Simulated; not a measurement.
# Na: equation of state

Aim: scale the cell of Na up and down at fixed shape and fractional positions, and get the equilibrium volume and bulk modulus with LAPW, PAW and all-electron datasets made for the crystal.

This is Na in the hcp structure; at room conditions it is bcc.

Computed with an electronic-structure code (DFT PBE, scalar-relativistic, unless a step's input says otherwise).

## Step 1: The structure to begin with

It takes space group P6_3/mmc (No. 194, hexagonal). The conventional cell has a = 3.767 Å, b = 3.767 Å, c = 6.154 Å, α = 90.00°, β = 90.00°, γ = 120.00°. Na (site symmetry -6m2) has 12 Na at 3.77 Å as nearest neighbours.

As a file:

```
Na
1.0
     3.76700    0.00000    0.00000
    -1.88350    3.26232    0.00000
     0.00000    0.00000    6.15400
Na
2
Direct
  0.33333 0.66667 0.25000
  0.66667 0.33333 0.75000
```

Structure: COD 9011000, as refined from experiment and not relaxed.

Atoms are numbered in the order of the input: Na1, Na2.

## Step 2: Volume × 0.94, LAPW

input.yaml reads:

```yaml
crystal:
  lattice:
    - [3.6901018488, 0.0, 0.0]
    - [-1.8450509244, 3.1957219436, 0.0]
    - [0.0, 0.0, 6.028372913]
  atoms:
    - { symbol: Na, position: [0.3333333333, 0.6666666667, 0.25] }
    - { symbol: Na, position: [0.6666666667, 0.3333333333, 0.75] }
kpoints:
  mp_grid: { grid: [13, 13, 7] }
  band_path:
    path:
      - [0.0, 0.0, 0.0]
      - [0.5, 0.0, 0.0]
      - [0.3333333333, 0.3333333333, 0.0]
      - [0.0, 0.0, 0.0]
      - [0.0, 0.0, 0.5]
      - [0.5, 0.0, 0.5]
      - [0.3333333333, 0.3333333333, 0.5]
      - [0.0, 0.0, 0.5]
      - [0.5, 0.0, 0.5]
    npoints: 5
scf:
  occupations: { method: fermi_dirac, width: 0.05 }
hamiltonian:
  xc: pbe
  pseudopotentials: { kind: all_electron, lapw: { basis_error: 0.00025 } }
output:
  forces: true
  stress: true
  eigenvalues: true
```

Command:

```bash
dft run input.yaml --threads 1 --pin off --max-ram 3072MiB --backend cpu --events-out ev --progress --plain --runs-dir out
```

Output, shortened:

```text
LAPW: plane waves up to 4.974 Å⁻¹, error target 2.5e-4 eV per atom; small_component_spin mean_spin; Na in spheres of 1.845 Å, 9 of its electrons in bands, Dirac shells []
[...]
Pseudopotentials: kind: all_electron
Pseudopotential: Na, LAPW, valence charge 9, Koelling and Harmon's equation, gaussian nucleus
Functional definition: PBE
[...]
Crystal: 2 atoms, lattice volume = 71.090 Å³
Basis set: ecut = 94.24270509961588 eV, 135 PW (Γ), exchange–correlation at level 2
Bands: 13, of which v1, the nominal top of the filled ones, is band 9 counted from 1 (8 counted from 0)
Symmetry: 24 space group operations
Space group: P63/mmc (ITA 194), of the structure as read, at distance tolerance 4.1e-5 Å
k-points: 84 of 1183
[...]
NSCF: frozen V_eff on 41 k-points
SCF converged after 7 iterations
Free energy (F): -8840.146583 eV
[...]
E sigma→0 (E₀):  -8840.142816 eV
Entropy (-TS):   -0.007532 eV (-3.766 meV/atom)
Fermi energy:    1.765367 eV
[...]
--- Forces (eV/Å), atoms counted from 1 ---
  atom   1  Na    -0.00000000     0.00000000     0.00000000
  atom   2  Na    -0.00000000     0.00000000     0.00000000
[...]
--- Stress (GPa, compression-positive) ---
        0.313740       0.000000       0.000000
        0.000000       0.313740       0.000000
        0.000000       0.000000       0.455025
  P = ⅓ Tr σ = 0.3608 GPa (3.608 kbar)
--- Band table (eV; the first three rows and the last of 84) ---
  k-point 0: bands = ["-51.1956", "-51.1934", "-23.1393", "-23.1048", "-23.1048", "-23.0992", "-23.0992", "-23.0986", "-1.5944", "2.3257", "2.7730", "11.9908", "11.9908"]
[...]
```

Wall time 4.5 s (1 thread of Intel Xeon 6975P-C (Granite Rapids), shared host); peak memory 0.29 GiB.

Read from it: pressure 0.36 GPa; no gap.

## Step 3: Volume × 0.94, PAW

input.yaml reads:

```yaml
crystal:
  lattice:
    - [3.6901018488, 0.0, 0.0]
    - [-1.8450509244, 3.1957219436, 0.0]
    - [0.0, 0.0, 6.028372913]
  atoms:
    - { symbol: Na, position: [0.3333333333, 0.6666666667, 0.25] }
    - { symbol: Na, position: [0.6666666667, 0.3333333333, 0.75] }
kpoints:
  mp_grid: { grid: [13, 13, 7] }
scf:
  occupations: { method: fermi_dirac, width: 0.05 }
hamiltonian:
  xc: pbe
  pseudopotentials: { kind: paw }
output:
  forces: true
  stress: true
  eigenvalues: true
  efg: { contact_densities: true }
  write_density: true
  write_potential: true
  elf: true
  volumetric_format: npy
```

Command:

```bash
dft run input.yaml --threads 1 --pin off --max-ram 3072MiB --backend cpu --events-out ev --progress --plain --runs-dir out
```

Output, shortened:

```text
[...]
Pseudopotentials: kind: paw
Pseudopotential: Na, paw, valence charge 9, recommended cutoff 420 eV (normal)
[... 1 set-up line as earlier in the session ...]
[...]
Crystal: 2 atoms, lattice volume = 71.090 Å³
Basis set: ecut = 420 eV, 1389 PW (Γ), exchange–correlation on 50×50×90 points (8 copies of the dense FFT grid, shifted against one another)
Bands: 13, of which v1, the nominal top of the filled ones, is band 9 counted from 1 (8 counted from 0)
[...]
            electrostatic potential = -971.743864 V   contact ρ = 5906.925357 e/Å³
  atom   2  Na V_zz =    -0.022416   η = 0.0000   by run symmetry: allowed
            electrostatic potential = -971.743864 V   contact ρ = 5906.925357 e/Å³
--- Band table (eV; the first three rows and the last of 84) ---
  k-point 0: bands = ["-51.0388", "-51.0366", "-22.9817", "-22.9472", "-22.9472", "-22.9416", "-22.9416", "-22.9411", "-1.4412", "2.4773", "2.9261", "12.1433", "12.1433"]
[...]
```

Run time: 2.5 s. Hardware: 1 thread of Intel Xeon 6975P-C (Granite Rapids), shared host; peak memory 0.38 GiB.

Result: pressure 0.35 GPa; no gap; Vzz Na1 -0.02 (η = 0.00) (10²¹ V/m²).

## Step 4: Volume × 0.94, crystal datasets

input.yaml: that of step 3 with these lines changed.

```diff
@@ -14,3 +14,3 @@
   xc: pbe
-  pseudopotentials: { kind: paw }
+  pseudopotentials: { kind: all_electron, datasets: crystal }
 output:
@@ -20,5 +20 @@
   efg: { contact_densities: true }
-  write_density: true
-  write_potential: true
-  elf: true
-  volumetric_format: npy
```

Command:

```bash
dft run input.yaml --threads 1 --pin off --max-ram 3072MiB --backend cpu --events-out ev --progress --plain --runs-dir out
```

Output, shortened:

```text
[...]
[... 1 set-up line as earlier in the session ...]
Pseudopotential: Na, paw, valence charge 9, recommended cutoff 160 eV (normal), Koelling and Harmon's equation, gaussian nucleus
[... 1 set-up line as earlier in the session ...]
[...]
Crystal: 2 atoms, lattice volume = 71.090 Å³
Basis set: ecut = 160 eV, 313 PW (Γ), exchange–correlation on 32×32×50 points (8 copies of the dense FFT grid, shifted against one another)
[...]
  atom   1  Na V_zz =    -0.027732   η = 0.0000   by run symmetry: allowed
            electrostatic potential = -971.708704 V   contact ρ = 5909.763818 e/Å³
  atom   2  Na V_zz =    -0.027732   η = 0.0000   by run symmetry: allowed
            electrostatic potential = -971.708704 V   contact ρ = 5909.763818 e/Å³
--- Band table (eV; the first three rows and the last of 84) ---
  k-point 0: bands = ["-51.1959", "-51.1937", "-23.1397", "-23.1051", "-23.1051", "-23.0995", "-23.0995", "-23.0990", "-1.5944", "2.3257", "2.7730"]
[...]
```

Run time: 3.9 s. Hardware: 1 thread of Intel Xeon 6975P-C (Granite Rapids), shared host; peak memory 0.34 GiB.

Result: pressure 0.36 GPa; no gap; Vzz Na1 -0.03 (η = 0.00) (10²¹ V/m²).

## Step 5: Volume × 0.96, LAPW

input.yaml reads:

```yaml
crystal:
  lattice:
    - [3.7160893377, 0.0, 0.0]
    - [-1.8580446689, 3.2182277692, 0.0]
    - [0.0, 0.0, 6.0708276422]
  atoms:
    - { symbol: Na, position: [0.3333333333, 0.6666666667, 0.25] }
    - { symbol: Na, position: [0.6666666667, 0.3333333333, 0.75] }
kpoints:
  mp_grid: { grid: [13, 13, 7] }
  band_path:
    path:
      - [0.0, 0.0, 0.0]
      - [0.5, 0.0, 0.0]
      - [0.3333333333, 0.3333333333, 0.0]
      - [0.0, 0.0, 0.0]
      - [0.0, 0.0, 0.5]
      - [0.5, 0.0, 0.5]
      - [0.3333333333, 0.3333333333, 0.5]
      - [0.0, 0.0, 0.5]
      - [0.5, 0.0, 0.5]
    npoints: 5
scf:
  occupations: { method: fermi_dirac, width: 0.05 }
hamiltonian:
  xc: pbe
  pseudopotentials: { kind: all_electron, lapw: { basis_error: 0.00025 } }
output:
  forces: true
  stress: true
  eigenvalues: true
```

Command:

```bash
dft run input.yaml --threads 1 --pin off --max-ram 3072MiB --backend cpu --events-out ev --progress --plain --runs-dir out
```

Output, shortened:

```text
LAPW: plane waves up to 4.923 Å⁻¹, error target 2.5e-4 eV per atom; small_component_spin mean_spin; Na in spheres of 1.858 Å, 9 of its electrons in bands, Dirac shells []
[...]
[... 3 set-up lines as earlier in the session ...]
[...]
Crystal: 2 atoms, lattice volume = 72.602 Å³
[...]
  atom   2  Na    -0.00000000    -0.00000000     0.00000000
[...]
--- Stress (GPa, compression-positive) ---
        0.133496      -0.000000       0.000000
       -0.000000       0.133496       0.000000
        0.000000       0.000000       0.267269
  P = ⅓ Tr σ = 0.1781 GPa (1.781 kbar)
--- Band table (eV; the first three rows and the last of 84) ---
  k-point 0: bands = ["-51.2997", "-51.2977", "-23.2414", "-23.2094", "-23.2094", "-23.2042", "-23.2042", "-23.2037", "-1.6394", "2.2338", "2.6611", "11.7815", "11.7815"]
[...]
```

Wall time 4.5 s (1 thread of Intel Xeon 6975P-C (Granite Rapids), shared host); peak memory 0.28 GiB.

Read from it: pressure 0.18 GPa; no gap.

## Step 6: Volume × 0.96, LAPW

input.yaml: that of step 5 with these lines changed.

```diff
@@ -10,14 +10,2 @@
   mp_grid: { grid: [13, 13, 7] }
-  band_path:
-    path:
-      - [0.0, 0.0, 0.0]
-      - [0.5, 0.0, 0.0]
-      - [0.3333333333, 0.3333333333, 0.0]
-      - [0.0, 0.0, 0.0]
-      - [0.0, 0.0, 0.5]
-      - [0.5, 0.0, 0.5]
-      - [0.3333333333, 0.3333333333, 0.5]
-      - [0.0, 0.0, 0.5]
-      - [0.5, 0.0, 0.5]
-    npoints: 5
 scf:
```

Command:

```bash
dft run input.yaml --threads 1 --pin off --max-ram 3072MiB --backend cpu --events-out ev --progress --plain --runs-dir out
```

Output, shortened:

```text
LAPW: plane waves up to 4.923 Å⁻¹, error target 2.5e-4 eV per atom; small_component_spin mean_spin; Na in spheres of 1.858 Å, 9 of its electrons in bands, Dirac shells []
[...]
[... 3 set-up lines as earlier in the session ...]
[...]
Crystal: 2 atoms, lattice volume = 72.602 Å³
[...]
  atom   2  Na    -0.00000000    -0.00000000     0.00000000
[...]
--- Stress (GPa, compression-positive) ---
        0.133496      -0.000000       0.000000
       -0.000000       0.133496       0.000000
        0.000000       0.000000       0.267269
  P = ⅓ Tr σ = 0.1781 GPa (1.781 kbar)
--- Band table (eV; the first three rows and the last of 84) ---
  k-point 0: bands = ["-51.2997", "-51.2977", "-23.2414", "-23.2094", "-23.2094", "-23.2042", "-23.2042", "-23.2037", "-1.6394", "2.2338", "2.6611", "11.7815", "11.7815"]
[...]
```

It took 3.3 s on 1 thread of Intel Xeon 6975P-C (Granite Rapids), shared host; peak memory 0.29 GiB.

Read from it: pressure 0.18 GPa; no gap.

## Step 7: Volume × 0.96, PAW

input.yaml: that of step 6 with these lines changed.

```diff
@@ -14,3 +14,3 @@
   xc: pbe
-  pseudopotentials: { kind: all_electron, lapw: { basis_error: 0.00025 } }
+  pseudopotentials: { kind: paw }
 output:
@@ -19 +19,2 @@
   eigenvalues: true
+  efg: { contact_densities: true }
```

Command:

```bash
dft run input.yaml --threads 1 --pin off --max-ram 3072MiB --backend cpu --events-out ev --progress --plain --runs-dir out
```

Output, shortened:

```text
[...]
[... 3 set-up lines as earlier in the session ...]
[...]
Crystal: 2 atoms, lattice volume = 72.602 Å³
Basis set: ecut = 420 eV, 1389 PW (Γ), exchange–correlation on 50×50×90 points (8 copies of the dense FFT grid, shifted against one another)
Bands: 13, of which v1, the nominal top of the filled ones, is band 9 counted from 1 (8 counted from 0)
[...]
            electrostatic potential = -971.633338 V   contact ρ = 5906.873844 e/Å³
  atom   2  Na V_zz =    -0.027278   η = 0.0000   by run symmetry: allowed
            electrostatic potential = -971.633338 V   contact ρ = 5906.873844 e/Å³
--- Band table (eV; the first three rows and the last of 84) ---
  k-point 0: bands = ["-51.1462", "-51.1442", "-23.0871", "-23.0552", "-23.0552", "-23.0499", "-23.0499", "-23.0494", "-1.4895", "2.3823", "2.8109", "11.9309", "11.9309"]
[...]
```

It took 1.8 s on 1 thread of Intel Xeon 6975P-C (Granite Rapids), shared host; peak memory 0.38 GiB.

Read from it: pressure 0.17 GPa; no gap; Vzz Na1 -0.03 (η = 0.00) (10²¹ V/m²).

## Step 8: Volume × 0.96, crystal datasets

input.yaml: that of step 7 with these lines changed.

```diff
@@ -14,3 +14,3 @@
   xc: pbe
-  pseudopotentials: { kind: paw }
+  pseudopotentials: { kind: all_electron, datasets: crystal }
 output:
```

Command:

```bash
dft run input.yaml --threads 1 --pin off --max-ram 3072MiB --backend cpu --events-out ev --progress --plain --runs-dir out
```

Output, shortened:

```text
[...]
[... 3 set-up lines as earlier in the session ...]
[...]
Crystal: 2 atoms, lattice volume = 72.602 Å³
Basis set: ecut = 160 eV, 313 PW (Γ), exchange–correlation on 32×32×54 points (8 copies of the dense FFT grid, shifted against one another)
[...]
  atom   1  Na V_zz =    -0.026766   η = 0.0000   by run symmetry: allowed
            electrostatic potential = -971.599125 V   contact ρ = 5909.712137 e/Å³
  atom   2  Na V_zz =    -0.026766   η = 0.0000   by run symmetry: allowed
            electrostatic potential = -971.599125 V   contact ρ = 5909.712137 e/Å³
--- Band table (eV; the first three rows and the last of 84) ---
  k-point 0: bands = ["-51.3000", "-51.2980", "-23.2417", "-23.2098", "-23.2098", "-23.2046", "-23.2046", "-23.2041", "-1.6394", "2.2339", "2.6611"]
[...]
```

Wall time 4 s (1 thread of Intel Xeon 6975P-C (Granite Rapids), shared host); peak memory 0.35 GiB.

Read from it: pressure 0.18 GPa; no gap; Vzz Na1 -0.03 (η = 0.00) (10²¹ V/m²).

## Step 9: Volume × 0.98, LAPW

input.yaml reads:

```yaml
crystal:
  lattice:
    - [3.7417183499, 0.0, 0.0]
    - [-1.870859175, 3.2404231448, 0.0]
    - [0.0, 0.0, 6.1126967421]
  atoms:
    - { symbol: Na, position: [0.3333333333, 0.6666666667, 0.25] }
    - { symbol: Na, position: [0.6666666667, 0.3333333333, 0.75] }
kpoints:
  mp_grid: { grid: [13, 13, 7] }
  band_path:
    path:
      - [0.0, 0.0, 0.0]
      - [0.5, 0.0, 0.0]
      - [0.3333333333, 0.3333333333, 0.0]
      - [0.0, 0.0, 0.0]
      - [0.0, 0.0, 0.5]
      - [0.5, 0.0, 0.5]
      - [0.3333333333, 0.3333333333, 0.5]
      - [0.0, 0.0, 0.5]
      - [0.5, 0.0, 0.5]
    npoints: 5
scf:
  occupations: { method: fermi_dirac, width: 0.05 }
hamiltonian:
  xc: pbe
  pseudopotentials: { kind: all_electron, lapw: { basis_error: 0.00025 } }
output:
  forces: true
  stress: true
  eigenvalues: true
```

Command:

```bash
dft run input.yaml --threads 1 --pin off --max-ram 3072MiB --backend cpu --events-out ev --progress --plain --runs-dir out
```

Output, shortened:

```text
LAPW: plane waves up to 4.873 Å⁻¹, error target 2.5e-4 eV per atom; small_component_spin mean_spin; Na in spheres of 1.871 Å, 9 of its electrons in bands, Dirac shells []
[...]
[... 3 set-up lines as earlier in the session ...]
[...]
Crystal: 2 atoms, lattice volume = 74.115 Å³
[...]
  atom   2  Na    -0.00000000    -0.00000000     0.00000000
[...]
--- Stress (GPa, compression-positive) ---
       -0.030134      -0.000000       0.000000
       -0.000000      -0.030134       0.000000
        0.000000       0.000000       0.096554
  P = ⅓ Tr σ = 0.0121 GPa (0.121 kbar)
--- Band table (eV; the first three rows and the last of 84) ---
  k-point 0: bands = ["-51.4003", "-51.3985", "-23.3402", "-23.3106", "-23.3106", "-23.3058", "-23.3058", "-23.3053", "-1.6821", "2.1460", "2.5535", "11.5795", "11.5795"]
[...]
```

Run time: 3.9 s. Hardware: 1 thread of Intel Xeon 6975P-C (Granite Rapids), shared host; peak memory 0.28 GiB.

This run gives: pressure 0.01 GPa; no gap.

## Step 10: Volume × 0.98, LAPW

input.yaml: that of step 9 with these lines changed.

```diff
@@ -10,14 +10,2 @@
   mp_grid: { grid: [13, 13, 7] }
-  band_path:
-    path:
-      - [0.0, 0.0, 0.0]
-      - [0.5, 0.0, 0.0]
-      - [0.3333333333, 0.3333333333, 0.0]
-      - [0.0, 0.0, 0.0]
-      - [0.0, 0.0, 0.5]
-      - [0.5, 0.0, 0.5]
-      - [0.3333333333, 0.3333333333, 0.5]
-      - [0.0, 0.0, 0.5]
-      - [0.5, 0.0, 0.5]
-    npoints: 5
 scf:
```

Command:

```bash
dft run input.yaml --threads 1 --pin off --max-ram 3072MiB --backend cpu --events-out ev --progress --plain --runs-dir out
```

Output, shortened:

```text
LAPW: plane waves up to 4.873 Å⁻¹, error target 2.5e-4 eV per atom; small_component_spin mean_spin; Na in spheres of 1.871 Å, 9 of its electrons in bands, Dirac shells []
[...]
[... 3 set-up lines as earlier in the session ...]
[...]
Crystal: 2 atoms, lattice volume = 74.115 Å³
[...]
  atom   2  Na    -0.00000000    -0.00000000     0.00000000
[...]
--- Stress (GPa, compression-positive) ---
       -0.030134      -0.000000       0.000000
       -0.000000      -0.030134       0.000000
        0.000000       0.000000       0.096554
  P = ⅓ Tr σ = 0.0121 GPa (0.121 kbar)
--- Band table (eV; the first three rows and the last of 84) ---
  k-point 0: bands = ["-51.4003", "-51.3985", "-23.3402", "-23.3106", "-23.3106", "-23.3058", "-23.3058", "-23.3053", "-1.6821", "2.1460", "2.5535", "11.5795", "11.5795"]
[...]
```

Run time: 3.3 s. Hardware: 1 thread of Intel Xeon 6975P-C (Granite Rapids), shared host; peak memory 0.29 GiB.

Result: pressure 0.01 GPa; no gap.

## Step 11: Volume × 0.98, PAW

input.yaml: that of step 10 with these lines changed.

```diff
@@ -14,3 +14,3 @@
   xc: pbe
-  pseudopotentials: { kind: all_electron, lapw: { basis_error: 0.00025 } }
+  pseudopotentials: { kind: paw }
 output:
@@ -19 +19,6 @@
   eigenvalues: true
+  efg: { contact_densities: true }
+  write_density: true
+  write_potential: true
+  elf: true
+  volumetric_format: npy
```

Command:

```bash
dft run input.yaml --threads 1 --pin off --max-ram 3072MiB --backend cpu --events-out ev --progress --plain --runs-dir out
```

Output, shortened:

```text
[...]
[... 3 set-up lines as earlier in the session ...]
[...]
Crystal: 2 atoms, lattice volume = 74.115 Å³
Basis set: ecut = 420 eV, 1449 PW (Γ), exchange–correlation on 54×54×90 points (8 copies of the dense FFT grid, shifted against one another)
Bands: 13, of which v1, the nominal top of the filled ones, is band 9 counted from 1 (8 counted from 0)
[...]
            electrostatic potential = -971.527277 V   contact ρ = 5906.824990 e/Å³
  atom   2  Na V_zz =    -0.021210   η = 0.0000   by run symmetry: allowed
            electrostatic potential = -971.527277 V   contact ρ = 5906.824990 e/Å³
--- Band table (eV; the first three rows and the last of 84) ---
  k-point 0: bands = ["-51.2500", "-51.2482", "-23.1891", "-23.1595", "-23.1595", "-23.1547", "-23.1547", "-23.1542", "-1.5353", "2.2915", "2.7002", "11.7258", "11.7258"]
[...]
```

Wall time 2.4 s (1 thread of Intel Xeon 6975P-C (Granite Rapids), shared host); peak memory 0.39 GiB.

Result: pressure 0.00 GPa; no gap; Vzz Na1 -0.02 (η = 0.00) (10²¹ V/m²).

## Step 12: Volume × 0.98, crystal datasets

input.yaml: that of step 11 with these lines changed.

```diff
@@ -14,3 +14,3 @@
   xc: pbe
-  pseudopotentials: { kind: paw }
+  pseudopotentials: { kind: all_electron, datasets: crystal }
 output:
@@ -20,5 +20 @@
   efg: { contact_densities: true }
-  write_density: true
-  write_potential: true
-  elf: true
-  volumetric_format: npy
```

Command:

```bash
dft run input.yaml --threads 1 --pin off --max-ram 3072MiB --backend cpu --events-out ev --progress --plain --runs-dir out
```

Output, shortened:

```text
[...]
[... 3 set-up lines as earlier in the session ...]
[...]
Crystal: 2 atoms, lattice volume = 74.115 Å³
Basis set: ecut = 160 eV, 337 PW (Γ), exchange–correlation on 32×32×54 points (8 copies of the dense FFT grid, shifted against one another)
[...]
  atom   1  Na V_zz =    -0.025836   η = 0.0000   by run symmetry: allowed
            electrostatic potential = -971.493233 V   contact ρ = 5909.663180 e/Å³
  atom   2  Na V_zz =    -0.025836   η = 0.0000   by run symmetry: allowed
            electrostatic potential = -971.493233 V   contact ρ = 5909.663180 e/Å³
--- Band table (eV; the first three rows and the last of 84) ---
  k-point 0: bands = ["-51.4006", "-51.3988", "-23.3406", "-23.3110", "-23.3110", "-23.3061", "-23.3061", "-23.3056", "-1.6821", "2.1460", "2.5536"]
[...]
```

Run time: 3.6 s. Hardware: 1 thread of Intel Xeon 6975P-C (Granite Rapids), shared host; peak memory 0.35 GiB.

Read from it: pressure 0.01 GPa; no gap; Vzz Na1 -0.03 (η = 0.00) (10²¹ V/m²).

## Step 13: Volume × 0.99, LAPW

input.yaml reads:

```yaml
crystal:
  lattice:
    - [3.754402238, 0.0, 0.0]
    - [-1.877201119, 3.2514077141, 0.0]
    - [0.0, 0.0, 6.1334179065]
  atoms:
    - { symbol: Na, position: [0.3333333333, 0.6666666667, 0.25] }
    - { symbol: Na, position: [0.6666666667, 0.3333333333, 0.75] }
kpoints:
  mp_grid: { grid: [13, 13, 7] }
  band_path:
    path:
      - [0.0, 0.0, 0.0]
      - [0.5, 0.0, 0.0]
      - [0.3333333333, 0.3333333333, 0.0]
      - [0.0, 0.0, 0.0]
      - [0.0, 0.0, 0.5]
      - [0.5, 0.0, 0.5]
      - [0.3333333333, 0.3333333333, 0.5]
      - [0.0, 0.0, 0.5]
      - [0.5, 0.0, 0.5]
    npoints: 5
scf:
  occupations: { method: fermi_dirac, width: 0.05 }
hamiltonian:
  xc: pbe
  pseudopotentials: { kind: all_electron, lapw: { basis_error: 0.00025 } }
output:
  forces: true
  stress: true
  eigenvalues: true
```

Command:

```bash
dft run input.yaml --threads 1 --pin off --max-ram 3072MiB --backend cpu --events-out ev --progress --plain --runs-dir out
```

Output, shortened:

```text
LAPW: plane waves up to 4.849 Å⁻¹, error target 2.5e-4 eV per atom; small_component_spin mean_spin; Na in spheres of 1.877 Å, 9 of its electrons in bands, Dirac shells []
[...]
[... 3 set-up lines as earlier in the session ...]
[...]
Crystal: 2 atoms, lattice volume = 74.871 Å³
[...]
  atom   2  Na    -0.00000000     0.00000000     0.00000000
[...]
--- Stress (GPa, compression-positive) ---
       -0.106248       0.000000      -0.000000
       -0.000000      -0.106248      -0.000000
       -0.000000      -0.000000       0.017068
  P = ⅓ Tr σ = -0.0651 GPa (-0.651 kbar)
--- Band table (eV; the first three rows and the last of 84) ---
  k-point 0: bands = ["-51.4494", "-51.4477", "-23.3885", "-23.3600", "-23.3600", "-23.3553", "-23.3553", "-23.3548", "-1.7027", "2.1035", "2.5014", "11.4811", "11.4811"]
[...]
```

Wall time 3.9 s (1 thread of Intel Xeon 6975P-C (Granite Rapids), shared host); peak memory 0.29 GiB.

This run gives: pressure -0.07 GPa; no gap.

(Part 1 of 3 ends here.)
